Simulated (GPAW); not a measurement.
The system is In3As.

```
In As
1.0
     4.67168    0.00000    0.00000
     0.00000    4.67168    0.00000
     0.00000    0.00000    4.67168
In As
3 1
Direct
  0.50000 0.50000 0.00000
  0.50000 0.00000 0.50000
  0.00000 0.50000 0.50000
  0.00000 0.00000 0.00000
```

The cell comes from a database or a generator and needn't be the stable form of this composition.

* Program: GPAW 26.7.0
* Task: relaxation of cell and atoms
* Functional: PBEsol
* Dispersion: D3(BJ)
* Potentials or basis: PAW data sets generated in the run's folder for this functional
* Cutoff: 600 eV
* Basis: pw
* k mesh: 6 × 6 × 6
* Occupations: fermi-dirac, width 0.05 eV
* Spin: no spin polarisation

At the start: pressure -5.0 GPa; volume 25.49 Å³/atom.

How do energy, volume and symmetry change on relaxing?

Over 4 steps the energy falls by 45.1 meV/atom and the volume is 22.83 Å³/atom (-10.4 %); space group Pm-3m (No. 221, to 0.05 Å).

The path:
```csv
step,energy change (eV),largest force (eV/Å),pressure (GPa),volume (Å³)
1,0.0000,0.0000,-4.97,101.96
2,-0.0256,0.0000,-4.69,101.10
3,-0.1746,0.0000,1.04,89.51
4,-0.1802,0.0000,-0.12,91.31
```

Final structure:
```yaml
crystal:
  lattice:
    - [4.50311, 0.00000, 0.00000]
    - [0.00000, 4.50311, 0.00000]
    - [0.00000, 0.00000, 4.50311]
  atoms:
    - { symbol: In, position: [0.50000, 0.50000, 0.00000] }
    - { symbol: In, position: [0.50000, 0.00000, 0.50000] }
    - { symbol: In, position: [0.00000, 0.50000, 0.50000] }
    - { symbol: As, position: [0.00000, 0.00000, 0.00000] }
```

Caveat: the real-space grid changes only in steps as the cell moves; pairwise dispersion overbinds metals, which lowers pressure and volume.

Timing: the PBEsol+D3(BJ) cell relaxation behind this (4 atoms in its input) took 2.8 min of wall time on one thread of Arm Neoverse V1. The host was shared with other jobs.
